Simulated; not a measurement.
**BAs (P6_3mc): scan of the energy under strain, by script**

What does a strain cost in BAs (P6_3mc)? Aim: a scan of the energy under strain, for BAs (P6_3mc), run from a script.

Computed with the Python package of the program. Level of theory: DFT LDA, plane waves, PAW.

### Step 1. Starting point

Symmetry: P6_3mc, No. 186, hexagonal system. Conventional cell: a = 3.391 Å, b = 3.391 Å, c = 5.610 Å, α = 90.00°, β = 90.00°, γ = 120.00°. B (site symmetry 3m) has 4 As at 2.08 to 2.10 Å as nearest neighbours. As (site symmetry 3m) has 4 B at 2.08 to 2.10 Å as nearest neighbours.

The script holds or builds the structure itself.

### Step 2. The script

bas.py reads:

```python
import logging
import sys
import warnings

import dft as az
import matplotlib.pyplot as plt
import numpy as np

logging.basicConfig(stream=sys.stdout, format="%(levelname)s:%(name)s:%(message)s")
logger = logging.getLogger("run")
logger.setLevel(logging.INFO)

vectors0 = np.array([
    [3.390934, 0.0, 0.0],
    [-1.695467, 2.936635, 0.0],
    [0.0, 0.0, 5.609546],
])
sites = [
    ("B", (1 / 3, 2 / 3, 0.374676)),
    ("B", (2 / 3, 1 / 3, 0.874676)),
    ("As", (1 / 3, 2 / 3, 0.000323)),
    ("As", (2 / 3, 1 / 3, 0.500323)),
]


def crystal_on(cell):
    crystal = az.Crystal(lattice=az.Lattice.of(cell))
    for symbol, position in sites:
        crystal = crystal.atom(symbol, position)
    return crystal


def main() -> None:
    warnings.simplefilter("ignore", az.DeckWarning)

    values = np.linspace(-0.01, 0.01, 5)
    energies = []
    for d in values:
        strain = np.array([[0, d / 2, 0], [d / 2, 0, 0], [0, 0, 0]])
        cell = vectors0 @ (np.eye(3) + strain)
        base = (
            crystal_on(cell).calculation()
            .basis(510)
            .functional("lda")
            .pseudopotentials("paw")
            .occupations("fermi_dirac", width=0.05)
            .kpoints(6, 6, 4)
        )
        report = base.run().report
        energies.append(report["free_energy_ev"] / len(sites))
        logger.info(f"d = {d:+.4f}  F = {energies[-1]:.5f} eV/atom")
    energies = np.array(energies)

    for value, e in zip(values, energies):
        logger.info(f"strain {value:7.3f}   E - Emin = {1000 * (e - energies.min()):9.3f} meV/atom")
    plt.figure(figsize=(4.5, 3))
    plt.plot(values, 1000 * (energies - energies.min()), "o-")
    plt.xlabel("strain")
    plt.ylabel("meV/atom")
    plt.tight_layout()
    plt.savefig("strain.png", dpi=100)
    curvature = 2 * np.polyfit(values, energies, 3)[1]
    volume = abs(np.linalg.det(vectors0)) / len(sites)
    logger.info(f"d2E/dd2 over the volume: {curvature / volume * 160.21766:.1f} GPa")


if __name__ == "__main__":
    main()
```

### Step 3. What the engine is handed

The package turns the script's settings into the engine's input (first run):

```yaml
crystal:
  lattice:
    - [3.390934, -0.01695467, 0.0]
    - [-1.710150175, 2.9451123349999997, 0.0]
    - [0.0, 0.0, 5.609546]
  atoms:
    - { symbol: B, position: [0.3333333333333333, 0.6666666666666666, 0.374676] }
    - { symbol: B, position: [0.6666666666666666, 0.3333333333333333, 0.874676] }
    - { symbol: As, position: [0.3333333333333333, 0.6666666666666666, 0.000323] }
    - { symbol: As, position: [0.6666666666666666, 0.3333333333333333, 0.500323] }
basis:
  ecutwfc: 510.0
kpoints:
  mp_grid:
    grid: [6, 6, 4]
hamiltonian:
  xc: lda
  pseudopotentials:
    kind: paw
scf:
  occupations:
    method: fermi_dirac
    width: 0.05
```

### Step 4. The run

Started as:

```
$ python bas.py
```

The program printed:

```text
INFO:run:d = -0.0100  F = -2461.73487 eV/atom
INFO:run:d = -0.0050  F = -2461.73532 eV/atom
INFO:run:d = +0.0000  F = -2461.73547 eV/atom
INFO:run:d = +0.0050  F = -2461.73532 eV/atom
INFO:run:d = +0.0100  F = -2461.73487 eV/atom
INFO:run:strain  -0.010   E - Emin =     0.595 meV/atom
INFO:run:strain  -0.005   E - Emin =     0.149 meV/atom
INFO:run:strain   0.000   E - Emin =     0.000 meV/atom
INFO:run:strain   0.005   E - Emin =     0.149 meV/atom
INFO:run:strain   0.010   E - Emin =     0.595 meV/atom
INFO:run:d2E/dd2 over the volume: 136.6 GPa
```

Run time: 27 s. Hardware: 1 thread of Arm Neoverse V2, shared host; peak memory 0.48 GiB.

### Step 5. What changed from run to run

The engine's inputs for some of the other runs:

Run 3, against run 1:

```diff
@@ -3,2 +3,2 @@
-    - [3.390934, -0.01695467, 0.0]
-    - [-1.710150175, 2.9451123349999997, 0.0]
+    - [3.390934, 0.0, 0.0]
+    - [-1.695467, 2.936635, 0.0]
```

Run 4, against run 1:

```diff
@@ -3,2 +3,2 @@
-    - [3.390934, -0.01695467, 0.0]
-    - [-1.710150175, 2.9451123349999997, 0.0]
+    - [3.390934, 0.008477334999999999, 0.0]
+    - [-1.6881254125, 2.9323963324999998, 0.0]
```

Run 5, against run 1:

```diff
@@ -3,2 +3,2 @@
-    - [3.390934, -0.01695467, 0.0]
-    - [-1.710150175, 2.9451123349999997, 0.0]
+    - [3.390934, 0.01695467, 0.0]
+    - [-1.680783825, 2.928157665, 0.0]
```

### Step 6. The runs side by side

The 5 runs, in the order started:

```tsv
run	strain	energy from run 3 (meV/atom)	SCF cycles	CPU time (s)
1	-0.010	0.60	6	6.1
2	-0.005	0.15	6	5.8
3	0.000	0.00	6	2
4	0.005	0.15	6	6
5	0.010	0.60	6	5.7
```

### Step 7. Outcome

```
                  quantity          value
curvature under the strain      136.6 GPa
             runs compared              5
           range of energy  0.60 meV/atom
      lowest point, strain          0.000
```

Against the unstrained cell the energy per atom changes by +0.60 meV at one end of the scan and +0.60 meV at the other, and its second derivative over the volume is 136.6 GPa. Reading the output:
- The curvature belongs to this strain pattern and to the cell's stress; it equals a single elastic constant only for simple patterns.
- This cell is a computed structure, which may not be the phase found in nature.
- The ions keep their fractional positions (clamped ions).
